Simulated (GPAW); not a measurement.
Runs of GPAW 26.7.0 on Ge2W. The structure is tetragonal, space group I4/mmm (No. 139). The conventional cell has a = 3.320 Å, b = 3.320 Å, c = 8.192 Å, α = 90.00°, β = 90.00°, γ = 90.00°. Around W (site symmetry 4/mmm) lie 10 Ge at 2.72 to 2.73 Å. Ge (site symmetry 4mm) is surrounded by 5 Ge at 2.72 to 2.73 Å and 5 W at 2.72 to 2.73 Å. 

```tsv
task	level	potentials or basis	k mesh	smearing	band path	band points	mesh quality	gap on the mesh (eV)	pressure (GPa)	V0 of scaled cells (Å³/atom)	B0 (GPa)	largest force (eV/Å)
band structure	PBEsol	PAW data sets generated in the run's folder for this functional, pw	7 × 7 × 7	fermi-dirac 0.05 eV	GXYSGZS1NPY1Z,XP	60	coarse	-	-2.2	-	-	0.66
equation of state	PBEsol	PAW data sets generated in the run's folder for this functional, pw	7 × 7 × 7	fermi-dirac 0.05 eV	-	-	coarse	-	-	(b)	199	-
equation of state	LDA	the program's PAW data sets (release 1.2.1) made for this functional, pw	7 × 7 × 7	fermi-dirac 0.05 eV	-	-	coarse	-	-	14.57	209	-
single point	PBEsol	PAW data sets generated in the run's folder for this functional, pw	11 × 11 × 11	fermi-dirac 0.05 eV	-	-	not flagged	none	-2.2	-	-	0.61
band structure	LDA	the program's PAW data sets (release 1.2.1) made for this functional, pw	7 × 7 × 7	fermi-dirac 0.05 eV	GXYSGZS1NPY1Z,XP	60	coarse	-	-6.2	-	-	0.72
single point	PBEsol	PAW data sets generated in the run's folder for this functional, pw	11 × 11 × 11	gaussian 0.02 eV	-	-	not flagged	none	-2.3	-	-	(a)
```

Alike in all rows: no spin polarisation; cell as given; cutoff (eV) 600.

Task: Estimate the missing entries.

Result: (a) 0.62; (b) 14.88.

Caveats: some runs use coarse meshes; the cell's inner coordinates are idealised or old, which leaves forces on the atoms; the cell was scaled at fixed shape and fractional positions, which overstates the stiffness of a crystal with free parameters, most of all of layers and chains (some runs).

A k mesh can miss the band edges, and the runs leave out spin-orbit coupling on Ge, W.

A gap of «none» marks a metal or a gap under the smearing width.

Not every run made on this cell is shown here.

Wall time of the runs with 3 atoms in the input: LDA band structure, 36 s; PBEsol band structure, 39 s; PBEsol single point (2 runs), 59 to 95 s each; LDA equation of state, 1.9 min; PBEsol equation of state, 22 min. They ran on one thread of various AMD EPYC, Arm Neoverse and Intel Xeon processors. This isn't a like-for-like benchmark. The hosts were shared with other jobs.
